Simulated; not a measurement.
**Dy3Be2Se: one candidate of a structure search**

The task: take a trial cell of Dy3Be2Se to zero force and stress.

Computed with an electronic-structure code (DFT PBE, scalar-relativistic, plane waves, PAW; 4f electrons in the core of a trivalent norm-conserving potential, unless a step's input says otherwise).

## Step 1: The starting structure

The structure is hexagonal, space group P6/mmm (No. 191). Conventional cell: a = 5.590 Å, b = 5.590 Å, c = 4.418 Å, α = 90.00°, β = 90.00°, γ = 120.00°. Around Dy (site symmetry mmm) lie 4 Be at 2.74 Å and 4 Dy at 2.79 Å and 4 Se at 3.56 Å. Around Be (site symmetry -6m2) lie 6 Dy at 2.74 Å and 3 Se at 3.23 Å and 3 Be at 3.23 Å. Se (site symmetry 6/mmm) is surrounded by 6 Be at 3.23 Å and 12 Dy at 3.56 Å.

Coordinates:

```cif
data_structure
_symmetry_space_group_name_H-M 'P6/mmm'
_symmetry_Int_Tables_number 191
_cell_length_a 5.5900
_cell_length_b 5.5900
_cell_length_c 4.4179
_cell_angle_alpha 90.000
_cell_angle_beta 90.000
_cell_angle_gamma 120.000
_cell_volume 119.55
loop_
_atom_site_label
_atom_site_type_symbol
_atom_site_symmetry_multiplicity
_atom_site_Wyckoff_symbol
_atom_site_fract_x
_atom_site_fract_y
_atom_site_fract_z
_atom_site_occupancy
Dy1 Dy 3 g 0.50000 0.00000 0.50000 1
Be1 Be 2 c 0.33333 0.66667 0.00000 1
Se1 Se 1 a 0.00000 0.00000 0.00000 1
```

Recipe of the guess: species swapped into a database cell of EuAl3Ag2 (P6/mmm, No. 191), with Se on the Eu sites, Dy on the Al sites and Be on the Ag sites. The dimensions are guesses.

## Step 2: Probe: one point on a coarse mesh

input.yaml reads:

```yaml
crystal:
  lattice:
    - [5.58997638, 0.0, 0.0]
    - [-2.79498819, 4.84106156, 0.0]
    - [0.0, 0.0, 4.41785751]
  atoms:
    - { symbol: Dy, position: [0.5, 0.0, 0.5] }
    - { symbol: Dy, position: [0.0, 0.5, 0.5] }
    - { symbol: Dy, position: [0.5, 0.5, 0.5] }
    - { symbol: Be, position: [0.33333333, 0.66666667, 0.0] }
    - { symbol: Be, position: [0.66666667, 0.33333333, 0.0] }
    - { symbol: Se, position: [0.0, 0.0, 0.0] }
basis:
  ecutwfc: 630
kpoints:
  mp_grid: { grid: [6, 6, 4] }
hamiltonian:
  xc: pbe
  pseudopotentials:
    kind: paw
    paw: { Dy: "pseudopotentials/pbe/nc/lanthanide_3plus/Dy.nc.paw" }
scf:
  occupations: { method: gaussian, width: 0.1 }
  lower_state_search: "off"
output:
  forces: true
  stress: true
  eigenvalues: true
```

On the command line:

```console
dft run input.yaml --threads 1 --pin off --max-ram 2560MiB --backend cpu --events-out ev --progress --plain --runs-dir out
```

Standard output, cut to the lines that bear on the results:

```text
[...]
SCF converged after 10 iterations
Free energy (F): -9193.474149 eV
[...]
E sigma→0 (E₀):  -9193.457925 eV
Entropy (-TS):   -0.032448 eV (-5.408 meV/atom)
Fermi energy:    11.214997 eV
[...]
--- Forces (eV/Å), atoms counted from 1 ---
  atom   1  Dy     0.00000000     0.00000000     0.00000000
  atom   2  Dy     0.00000000    -0.00000000     0.00000000
  atom   3  Dy     0.00000000    -0.00000000     0.00000000
  atom   4  Be     0.00000000     0.00000000    -0.00000000
  atom   5  Be     0.00000000    -0.00000000     0.00000000
  atom   6  Se    -0.00000000     0.00000000     0.00000000
[...]
--- Stress (GPa, compression-positive) ---
       17.942348       0.000000       0.000000
       -0.000000      17.942348       0.000000
        0.000000       0.000000      -0.279117
  P = ⅓ Tr σ = 11.8685 GPa (118.685 kbar)
--- Band table (eV; the first three rows and the last of 21) ---
[...]
```

Wall time 46 s (1 thread of Intel Xeon at 2.50GHz (Skylake/Cascade Lake), shared host); peak memory 0.48 GiB.

Read-out: pressure 11.9 GPa, largest force 0.00 eV/Å, gap on this mesh none (metal). A guess like this is first relaxed loosely on the coarse mesh.

## Step 3: Coarse relaxation

Changes to input.yaml since step 2:

```diff
@@ -28 +28,6 @@
   eigenvalues: true
+relax:
+  adjacent_minimum: "off"
+  f_tol: 0.04
+  max_steps: 70
+  cell: { stress_tol: 0.4 }
```

On the command line:

```console
dft run input.yaml --threads 1 --pin off --max-ram 2560MiB --backend cpu --events-out ev --progress --plain --runs-dir out
```

Standard output:

```text
Warning: RAYON_NUM_THREADS=1 ignored (pool sized by the plan → 1); use --threads N
Dy: read from a norm-conserving record beside PAW files; such a site has no one-centre terms, and under a hybrid no exact exchange with its core (scaled_semilocal), whatever hamiltonian.pseudopotentials.frozen_core_exchange says
Engine: dft, x86_64-unknown-linux-gnu
Pseudopotentials: kind: paw
Pseudopotential: Dy, nc, valence charge 11, recommended cutoff 625.861884 eV (normal), <dir>
Pseudopotential: Be, paw, valence charge 2, recommended cutoff 420 eV (normal), Be.paw
Pseudopotential: Se, paw, valence charge 16, recommended cutoff 420 eV (normal), Se.paw
Functional definition: PBE
  parameter kappa = 0.804
  parameter beta = 0.06672455060314922
  exchange = pbe_x(kappa = kappa, mu = beta*pi^2/3)
  correlation = pbe_c(beta = beta)
Crystal: 6 atoms, lattice volume = 119.553 Å³
Basis set: ecut = 630 eV, 4327 PW (Γ), exchange–correlation on 96×96×80 points (8 copies of the dense FFT grid, shifted against one another)
Bands: 33, of which v1, the nominal top of the filled ones, is band 27 counted from 1 (26 counted from 0)
Symmetry: 24 space group operations
Space group: P6/mmm (ITA 191), of the structure as read, at distance tolerance 4.9e-5 Å
k-points: 21 of 144
Non-local potential: Dy, projectors of the file, l = 0: 2, l = 1: 2, l = 2: 2, l = 3: 1
Non-local potential: Be, projectors of the file, l = 0: 2, l = 1: 2, l = 2: 1
Non-local potential: Se, projectors of the file, l = 0: 2, l = 1: 2, l = 2: 3, l = 3: 1
PAW form: soft (Blöchl's): semilocal exchange-correlation on the pseudo side does not see the compensation charge
PAW one-centre angular grid: Be, 110 points (default); XC on 64 Gauss nodes
PAW one-centre angular grid: Se, 590 points (default); XC on 64 Gauss nodes
Initial density: superposition of atomic densities (chi_scale 0.1, normalization cell, long waves kept (reshape's long-wave potential 0.00 eV rms))
Initial wavefunctions: pseudopotential atomic-orbital guess
Functional: x = pbe(κ = 0.804, μ = 0.2195149727645171), c = pbe(β = 0.06672455060314922)
SCF iter   1: F=—  HF=-9210.411498 eV  |F-HF|=—  |Δ(HF+E_count)|=         —  Δρ=1.25e-1  dr2=7.77e1  ethr=3.10e-3  ⟨swp⟩=8.0  Hψ=3601  notcnv=0
preconditioner: auto → Kerker (q_TF=auto, 2.382 Å⁻¹)  [metal: Δε(μ)=0.030 eV  Ē_g=4.308 eV  σ=0.100 eV  W_gap=0.17  n_scr=26 (ndim 8)  ℏωp=14.8 eV  f_vac=0.000  D(μ)=6.64/eV (n_scr^D=70)]
SCF iter   2: F=—  HF=-9197.203635 eV  |F-HF|=—  |Δ(HF+E_count)|=    1.32e1  Δρ=5.36e-2  dr2=1.50e1  ethr=3.10e-3  ⟨swp⟩=5.1  Hψ=1949  notcnv=0  defer=19
SCF iter   3: F=—  HF=-9193.729416 eV  |F-HF|=—  |Δ(HF+E_count)|=    3.47e0  Δρ=1.94e-2  dr2=8.60e-1  ethr=3.10e-3  ⟨swp⟩=4.6  Hψ=1861  notcnv=0  defer=23
SCF iter   4: F=—  HF=-9193.518449 eV  |F-HF|=—  |Δ(HF+E_count)|=   2.11e-1  Δρ=9.70e-3  dr2=1.69e-1  ethr=1.62e-3  ⟨swp⟩=4.5  Hψ=1507  notcnv=0  defer=23
SCF iter   5: F=—  HF=-9193.476737 eV  |F-HF|=—  |Δ(HF+E_count)|=   4.17e-2  Δρ=2.73e-3  dr2=1.38e-2  ethr=3.19e-4  ⟨swp⟩=3.2  Hψ=1227  notcnv=0  defer=23
SCF iter   6: F=—  HF=-9193.474702 eV  |F-HF|=—  |Δ(HF+E_count)|=   2.03e-3  Δρ=1.10e-3  dr2=2.55e-3  ethr=2.61e-5  ⟨swp⟩=3.1  Hψ=1314  notcnv=0  defer=23
SCF iter   7: F=—  HF=-9193.474218 eV  |F-HF|=—  |Δ(HF+E_count)|=   4.85e-4  Δρ=1.66e-4  dr2=5.02e-5  ethr=4.82e-6  ⟨swp⟩=2.8  Hψ=1164  notcnv=0  defer=23
SCF iter   8: F=—  HF=-9193.474148 eV  |F-HF|=—  |Δ(HF+E_count)|=   6.99e-5  Δρ=5.21e-5  dr2=3.65e-6  ethr=9.47e-8  ⟨swp⟩=3.1  Hψ=1413  notcnv=0  defer=23
SCF iter   9: F=—  HF=-9193.474149 eV  |F-HF|=—  |Δ(HF+E_count)|=   6.93e-7  Δρ=1.77e-5  dr2=3.20e-7  ethr=6.88e-9  ⟨swp⟩=3.3  Hψ=1397  notcnv=0  defer=23
SCF iter  10: F=-9193.474149 eV  HF=-9193.474149 eV  |F-HF|=1.83e-8  |Δ(HF+E_count)|=   6.47e-8  Δρ=2.74e-6  dr2=1.02e-8  ethr=1.89e-10  ⟨swp⟩=17.0  Hψ=4410  notcnv=0
SCF 1 converged in 10 iterations: F = -9193.474149 eV  dr2 = 1.02e-8
relax step   1: F+E_penalty+E_count = -9193.47414854 eV  Δ(F+E_penalty+E_count) = +0.000e0 eV  max|allowed force component| = 9.252e-17 eV/Å  Δτ_max = 0.0000 Å  P = +11.869 GPa  Ω = 119.553 Å³  (10 SCF iters, dr2 threshold 1.00e-7 eV, accepted)
Crystal: 6 atoms, lattice volume = 130.907 Å³
Basis set: ecut = 630 eV, 4625 PW (Γ), exchange–correlation on 96×96×80 points (8 copies of the dense FFT grid, shifted against one another)
Initial density: handed on by an earlier stage of this run
Initial wavefunctions: those handed on with the density
SCF iter   1: F=—  HF=-9194.941609 eV  |F-HF|=—  |Δ(HF+E_count)|=         —  Δρ=1.91e-2  dr2=1.80e0  ethr=3.10e-3  ⟨swp⟩=10.6  Hψ=3712  notcnv=0
preconditioner: auto → Kerker (q_TF=auto, 2.347 Å⁻¹)  [metal: Δε(μ)=0.034 eV  Ē_g=4.948 eV  σ=0.100 eV  W_gap=0.19  n_scr=26 (ndim 8)  ℏωp=14.1 eV  f_vac=0.000  D(μ)=3.52/eV (n_scr^D=26)]
SCF iter   2: F=—  HF=-9194.635665 eV  |F-HF|=—  |Δ(HF+E_count)|=   3.06e-1  Δρ=8.69e-3  dr2=4.59e-1  ethr=3.10e-3  ⟨swp⟩=2.9  Hψ=1066  notcnv=0  defer=10
SCF iter   3: F=—  HF=-9194.545597 eV  |F-HF|=—  |Δ(HF+E_count)|=   9.01e-2  Δρ=3.25e-3  dr2=2.15e-2  ethr=8.66e-4  ⟨swp⟩=3.6  Hψ=1092  notcnv=0  defer=15
SCF iter   4: F=—  HF=-9194.543055 eV  |F-HF|=—  |Δ(HF+E_count)|=   2.54e-3  Δρ=1.19e-3  dr2=5.89e-3  ethr=4.07e-5  ⟨swp⟩=2.8  Hψ=1492  notcnv=0  defer=18
SCF iter   5: F=—  HF=-9194.542051 eV  |F-HF|=—  |Δ(HF+E_count)|=   1.00e-3  Δρ=3.38e-4  dr2=2.90e-4  ethr=1.11e-5  ⟨swp⟩=2.1  Hψ=873  notcnv=0  defer=18
SCF iter   6: F=—  HF=-9194.541948 eV  |F-HF|=—  |Δ(HF+E_count)|=   1.02e-4  Δρ=1.68e-4  dr2=1.32e-4  ethr=5.46e-7  ⟨swp⟩=3.0  Hψ=1407  notcnv=0  defer=18
SCF iter   7: F=—  HF=-9194.541925 eV  |F-HF|=—  |Δ(HF+E_count)|=   2.34e-5  Δρ=4.00e-5  dr2=5.96e-6  ethr=2.49e-7  ⟨swp⟩=2.4  Hψ=871  notcnv=0  defer=18
SCF iter   8: F=-9194.541924 eV  HF=-9194.541925 eV  |F-HF|=2.65e-7  |Δ(HF+E_count)|=   3.39e-7  Δρ=1.32e-5  dr2=5.86e-7  ethr=1.13e-9  ⟨swp⟩=13.3  Hψ=4455  notcnv=0
SCF 2 converged in 8 iterations: F = -9194.541924 eV  dr2 = 5.86e-7
relax step   2: F+E_penalty+E_count = -9194.54192433 eV  Δ(F+E_penalty+E_count) = -1.068e0 eV  max|allowed force component| = 1.665e-16 eV/Å  Δτ_max = 0.0000 Å  P = +6.268 GPa  Ω = 130.907 Å³  energy of the carried Pulay correction = -5.185e-3 eV  (8 SCF iters, dr2 threshold 6.00e-7 eV, accepted)
Crystal: 6 atoms, lattice volume = 139.051 Å³
Basis set: ecut = 630 eV, 5033 PW (Γ), exchange–correlation on 96×96×80 points (8 copies of the dense FFT grid, shifted against one another)
iter 1 solved again at ethr=1.81e-3 eV; its pass at ethr=3.10e-3 eV (dr2=9.61e-1 eV) is discarded
SCF iter   1: F=—  HF=-9195.456003 eV  |F-HF|=—  |Δ(HF+E_count)|=         —  Δρ=1.39e-2  dr2=9.65e-1  ethr=1.81e-3  ⟨swp⟩=1.6  Hψ=4649  notcnv=0
preconditioner: auto → Kerker (q_TF=auto, 2.323 Å⁻¹)  [metal: Δε(μ)=0.085 eV  Ē_g=4.726 eV  σ=0.100 eV  W_gap=0.43  n_scr=26 (ndim 8)  ℏωp=13.7 eV  f_vac=0.000  D(μ)=2.61/eV (n_scr^D=8)]
SCF iter   2: F=—  HF=-9195.288227 eV  |F-HF|=—  |Δ(HF+E_count)|=   1.68e-1  Δρ=6.25e-3  dr2=2.30e-1  ethr=1.81e-3  ⟨swp⟩=3.1  Hψ=1023  notcnv=0
SCF iter   3: F=—  HF=-9195.236305 eV  |F-HF|=—  |Δ(HF+E_count)|=   5.19e-2  Δρ=1.97e-3  dr2=1.43e-2  ethr=4.34e-4  ⟨swp⟩=3.1  Hψ=1248  notcnv=0  defer=12
SCF iter   4: F=—  HF=-9195.234793 eV  |F-HF|=—  |Δ(HF+E_count)|=   1.51e-3  Δρ=1.03e-3  dr2=2.49e-3  ethr=2.69e-5  ⟨swp⟩=2.7  Hψ=1021  notcnv=0  defer=12
SCF iter   5: F=—  HF=-9195.234490 eV  |F-HF|=—  |Δ(HF+E_count)|=   3.03e-4  Δρ=3.15e-4  dr2=3.37e-4  ethr=4.70e-6  ⟨swp⟩=2.6  Hψ=1036  notcnv=0  defer=12
SCF iter   6: F=—  HF=-9195.234317 eV  |F-HF|=—  |Δ(HF+E_count)|=   1.73e-4  Δρ=1.27e-4  dr2=6.29e-5  ethr=6.35e-7  ⟨swp⟩=3.1  Hψ=1362  notcnv=0  defer=12
SCF iter   7: F=—  HF=-9195.234304 eV  |F-HF|=—  |Δ(HF+E_count)|=   1.36e-5  Δρ=1.92e-5  dr2=1.20e-6  ethr=1.19e-7  ⟨swp⟩=2.5  Hψ=1308  notcnv=0  defer=14
SCF iter   8: F=-9195.234303 eV  HF=-9195.234304 eV  |F-HF|=5.60e-8  |Δ(HF+E_count)|=   8.43e-8  Δρ=6.05e-6  dr2=1.38e-7  ethr=1.13e-9  ⟨swp⟩=14.0  Hψ=3718  notcnv=0
SCF 3 converged in 8 iterations: F = -9195.234303 eV  dr2 = 1.38e-7
relax step   3: F+E_penalty+E_count = -9195.23430347 eV  Δ(F+E_penalty+E_count) = -6.924e-1 eV  max|allowed force component| = 2.313e-16 eV/Å  Δτ_max = 0.0000 Å  P = +2.778 GPa  Ω = 139.051 Å³  energy of the carried Pulay correction = -8.509e-3 eV  (8 SCF iters, dr2 threshold 6.00e-7 eV, accepted)
[... 13 lines left out ...]
relax step   4: F+E_penalty+E_count = -9195.56942138 eV  Δ(F+E_penalty+E_count) = -3.351e-1 eV  max|allowed force component| = 2.082e-17 eV/Å  Δτ_max = 0.0000 Å  P = +1.063 GPa  Ω = 143.970 Å³  energy of the carried Pulay correction = -1.028e-2 eV  (8 SCF iters, dr2 threshold 6.00e-7 eV, accepted)
[... 12 lines left out ...]
relax step   5: F+E_penalty+E_count = -9195.60445520 eV  Δ(F+E_penalty+E_count) = -3.503e-2 eV  max|allowed force component| = 8.327e-17 eV/Å  Δτ_max = 0.0000 Å  P = +0.079 GPa  Ω = 146.620 Å³  energy of the carried Pulay correction = -1.123e-2 eV  (7 SCF iters, dr2 threshold 6.00e-7 eV, accepted)
[... 13 lines left out ...]
relax step   6: F+E_penalty+E_count = -9195.76539199 eV  Δ(F+E_penalty+E_count) = -1.609e-1 eV  max|allowed force component| = 8.327e-17 eV/Å  Δτ_max = 0.0000 Å  P = +1.279 GPa  Ω = 146.620 Å³  stress off target by 1.69e0 GPa  SCF on the basis re-selected at this cell (its energy is not comparable with the rows above)  (8 SCF iters)
[... 13 lines left out ...]
relax step   7: F+E_penalty+E_count = -9195.78975522 eV  Δ(F+E_penalty+E_count) = -2.436e-2 eV  max|allowed force component| = 1.696e-17 eV/Å  Δτ_max = 0.0000 Å  P = +0.289 GPa  Ω = 150.178 Å³  energy of the carried Pulay correction = -1.646e-3 eV  (7 SCF iters, dr2 threshold 6.00e-7 eV, accepted)
[... 13 lines left out ...]
relax step   8: F+E_penalty+E_count = -9195.79135213 eV  Δ(F+E_penalty+E_count) = -1.597e-3 eV  max|allowed force component| = 1.149e-16 eV/Å  Δτ_max = 0.0000 Å  P = +0.005 GPa  Ω = 151.314 Å³  energy of the carried Pulay correction = -2.262e-3 eV  (8 SCF iters, dr2 threshold 4.39e-7 eV, accepted)
Basis set: ecut = 630 eV, 5411 PW (Γ), exchange–correlation on 120×120×72 points (8 copies of the dense FFT grid, shifted against one another)
iter 1 solved again at ethr=3.33e-7 eV; its pass at ethr=3.10e-3 eV (dr2=1.76e-4 eV) is discarded
SCF iter   1: F=—  HF=-9195.793679 eV  |F-HF|=—  |Δ(HF+E_count)|=         —  Δρ=1.37e-4  dr2=1.31e-6  ethr=3.33e-7  ⟨swp⟩=5.6  Hψ=6202  notcnv=0
preconditioner: auto → Kerker (q_TF=auto, 2.291 Å⁻¹)  [metal: Δε(μ)=0.021 eV  Ē_g=4.308 eV  σ=0.100 eV  W_gap=0.12  n_scr=32 (ndim 8)  ℏωp=13.2 eV  f_vac=0.000  D(μ)=5.46/eV (n_scr^D=44)]
SCF iter   2: F=—  HF=-9195.793957 eV  |F-HF|=—  |Δ(HF+E_count)|=   2.78e-4  Δρ=7.02e-5  dr2=3.74e-7  ethr=2.46e-9  ⟨swp⟩=2.9  Hψ=1443  notcnv=0
SCF iter   3: F=—  HF=-9195.794008 eV  |F-HF|=—  |Δ(HF+E_count)|=   5.10e-5  Δρ=3.56e-6  dr2=1.63e-8  ethr=7.06e-10  ⟨swp⟩=2.2  Hψ=1146  notcnv=0
SCF iter   4: F=-9195.794008 eV  HF=-9195.794008 eV  |F-HF|=1.40e-9  |Δ(HF+E_count)|=   2.87e-8  Δρ=1.20e-6  dr2=1.67e-9  ethr=7.25e-12  ⟨swp⟩=12.2  Hψ=3857  notcnv=0
SCF 9 converged in 4 iterations: F = -9195.794008 eV  dr2 = 1.67e-9
relax step   9: F+E_penalty+E_count = -9195.79400800 eV  Δ(F+E_penalty+E_count) = -2.656e-3 eV  max|allowed force component| = 7.864e-17 eV/Å  Δτ_max = 0.0000 Å  P = +0.014 GPa  Ω = 151.314 Å³  stress off target by 8.24e-2 GPa  SCF on the basis re-selected at this cell (its energy is not comparable with the rows above)  (4 SCF iters)
basis re-selected at this cell: Δ(F+E_penalty+E_count) = -2.656e-3 eV, ΔP = +0.009 GPa vs the last step (what re-selecting the basis moved, of the pressure what is left beyond the Pulay correction that the steps carried, after the strain that the cell walked since its last selection, with what the two solves' SCF thresholds leave and, on support functions, any second-order correction that the steps lacked; it is no measure of the basis error at this ecutwfc). The dense FFT grid was sized anew with the basis: this SCF ran on 60×60×36 points, the steps before it on 54×54×36, so part of this shift can come from that change (see relax.cell in the input reference). This SCF's stress stands 8.24e-2 GPa from its target on what of the cell is left free (relax.cell.stress_tol is 4.00e-1 GPa) and its largest allowed force component is 7.86e-17 eV/Å (relax.f_tol is 4.00e-2 eV/Å): within both
SCF converged after 4 iterations
Free energy (F): -9195.794008 eV
Harris-Foulkes:  -9195.794008 eV  (|F-HF|=1.40e-9)
Internal energy: -9195.766692 eV  (E = F + TS)
E sigma→0 (E₀):  -9195.780350 eV
Entropy (-TS):   -0.027316 eV (-4.553 meV/atom)
Fermi energy:    8.281507 eV
--- Per-component energies (eV) ---
  E_band       = -807.062314
  E_kinetic    = 1013.911112
  E_local      = -4548.825648  (includes V_loc(G=0)·N_el)
  E_nonlocal   = -511.461518
  E_hartree    = 1880.340854
  E_xc         = -1031.791792
  E_vxc        = -735.478703  (∫ρ·V_xc dr)
  E_paw        = -2031.561345  (= ΣΔE_a)
  E_vpaw       = 214.110143  (= ΣTr[D̂ρ^β])
  E_aug_tail   = -0.000077  (compensation charges beyond the density's cutoff)
  E_ewald      = -3966.378278
  E_smearing   = -0.027316  (= −TS)
  E_closure    = 0.000000  (closes the sum)
  Σ components = -9195.794008   (vs F -9195.794008, Δ=0.00e0)
--- Forces (eV/Å), atoms counted from 1 ---
  atom   1  Dy     0.00000000     0.00000000     0.00000000
  atom   2  Dy    -0.00000000    -0.00000000     0.00000000
  atom   3  Dy     0.00000000     0.00000000     0.00000000
  atom   4  Be     0.00000000    -0.00000000    -0.00000000
  atom   5  Be     0.00000000     0.00000000     0.00000000
  atom   6  Se     0.00000000    -0.00000000     0.00000000
  max |Σ_I F_I| component: 2.31e-17 eV/Å
--- Stress (GPa, compression-positive) ---
        0.062806      -0.000000       0.000000
       -0.000000       0.062806       0.000000
        0.000000       0.000000      -0.082382
  P = ⅓ Tr σ = 0.0144 GPa (0.144 kbar)
--- Band table (eV; the first three rows and the last of 21) ---
  k-point 0: bands = ["-39.4066", "-39.4041", "-39.4041", "-39.3456", "-39.3456", "-39.3293", "-39.3293", "-39.3036", "-15.5931", "-15.5226", "-15.5226", "-15.1543", "-15.1132", "-14.9985", "-14.9985", "-14.7697", "-14.7697", "-4.0643", "2.7849", "5.5971", "5.5971", "5.9229", "5.9229", "6.7130", "7.0537", "7.4854", "7.5326", "8.2561", "8.6019", "8.6019", "10.2341", "10.2341", "11.0901"]
  k-point 1: bands = ["-39.4043", "-39.4041", "-39.4041", "-39.3434", "-39.3434", "-39.3293", "-39.3293", "-39.3035", "-15.5838", "-15.5145", "-15.5145", "-15.1891", "-15.1498", "-15.0662", "-15.0662", "-14.7634", "-14.7634", "-3.9195", "3.4402", "5.2376", "5.5176", "5.5176", "5.7482", "6.8013", "6.8013", "6.9866", "8.6355", "8.9090", "8.9090", "9.1902", "9.1902", "9.6959", "11.3886"]
  k-point 2: bands = ["-39.4041", "-39.4041", "-39.4020", "-39.3411", "-39.3411", "-39.3293", "-39.3293", "-39.3033", "-15.5746", "-15.5064", "-15.5064", "-15.2635", "-15.1453", "-15.1327", "-15.1327", "-14.7572", "-14.7572", "-3.7633", "4.1817", "4.6039", "5.2718", "5.3985", "5.3985", "5.8924", "8.1055", "8.1055", "8.8446", "8.8446", "9.0706", "9.0706", "9.3400", "10.3424", "11.6044"]
  k-point 20: bands = ["-39.4041", "-39.4041", "-39.3717", "-39.3717", "-39.3412", "-39.3293", "-39.3293", "-39.3033", "-15.4492", "-15.3648", "-15.3648", "-15.1985", "-15.1985", "-15.1445", "-15.1445", "-15.1331", "-14.8244", "-3.7752", "4.8969", "4.8969", "5.1139", "6.2006", "6.2006", "6.3697", "6.3697", "7.5387", "8.8170", "8.9490", "8.9490", "9.0837", "9.2433", "9.2433", "11.0615"]
--- Relaxed structure (7 steps of the walk, 7 accepted, 2 SCFs on fresh bases) ---
  F+E_penalty+E_count = -9195.79400800 eV   max|allowed force component| = 7.864e-17 eV/Å   (the final SCF, on the basis selected at the relaxed cell)
  cell:  # Å, volume = 151.3140 Å³
    - [6.661494799083177, -2.294663444370791e-33, 4.006555220329953e-34]
    - [-3.3307473995415884, 5.769023723183947, 7.428068388717705e-18]
    - [3.1664516718533703e-34, 6.778709036751465e-18, 3.937360595061934]
  atoms:
    - { symbol: Dy, position: [0.5, -9.62964972193618e-35, 0.5000000000000001] }
    - { symbol: Dy, position: [-2.9375460051888426e-19, 0.5, 0.5000000000000001] }
    - { symbol: Dy, position: [0.5, 0.5, 0.5000000000000001] }
    - { symbol: Be, position: [0.3333333333333333, 0.6666666666666666, 5.7777898331617076e-34] }
    - { symbol: Be, position: [0.6666666666666666, 0.3333333333333333, -2.8888949165808538e-34] }
    - { symbol: Se, position: [-3.3002385134586742e-34, 1.6576339732698118e-35, 3.093599319268326e-36] }
```

Wall time 6 min (1 thread of Intel Xeon at 2.50GHz (Skylake/Cascade Lake), shared host); peak memory 0.56 GiB.

The steps of the relaxation:

| step | energy from step 1 (eV/cell) | largest force component (eV/Å) | pressure (GPa) | volume (Å³) |
| --- | --- | --- | --- | --- |
| 1 | 0.0000 | 0.0000 | 11.87 | 119.55 |
| 2 | -1.0678 | 0.0000 | 6.27 | 130.91 |
| 3 | -1.7602 | 0.0000 | 2.78 | 139.05 |
| 4 | -2.0953 | 0.0000 | 1.06 | 143.97 |
| 5 | -2.1303 | 0.0000 | 0.08 | 146.62 |
| 6 | -2.2912 | 0.0000 | 1.28 | 146.62 |
| 7 | -2.3156 | 0.0000 | 0.29 | 150.18 |
| 8 | -2.3172 | 0.0000 | 0.01 | 151.31 |
| 9 | -2.3199 | 0.0000 | 0.01 | 151.31 |

Step 1 is the start. Steps 6, 9 each repeat the geometry before them on a plane-wave basis chosen anew, so the energy can jump there without any move.

|  | before | after | change |
| --- | --- | --- | --- |
| a (Å) | 5.590 | 6.661 | +19.2 % |
| b (Å) | 5.590 | 6.661 | +19.2 % |
| c (Å) | 4.418 | 3.937 | -10.9 % |
| volume (Å³/atom) | 19.93 | 25.22 | +26.6 % |
| shortest distance (Å) | 2.736 | 2.752 | +0.6 % |
| space group (0.01 Å) | P6/mmm | P6/mmm | same |

Forces and stress were held to the start's 24 operations: a distortion of lower symmetry was not tested.

[end of part 1 of 2]
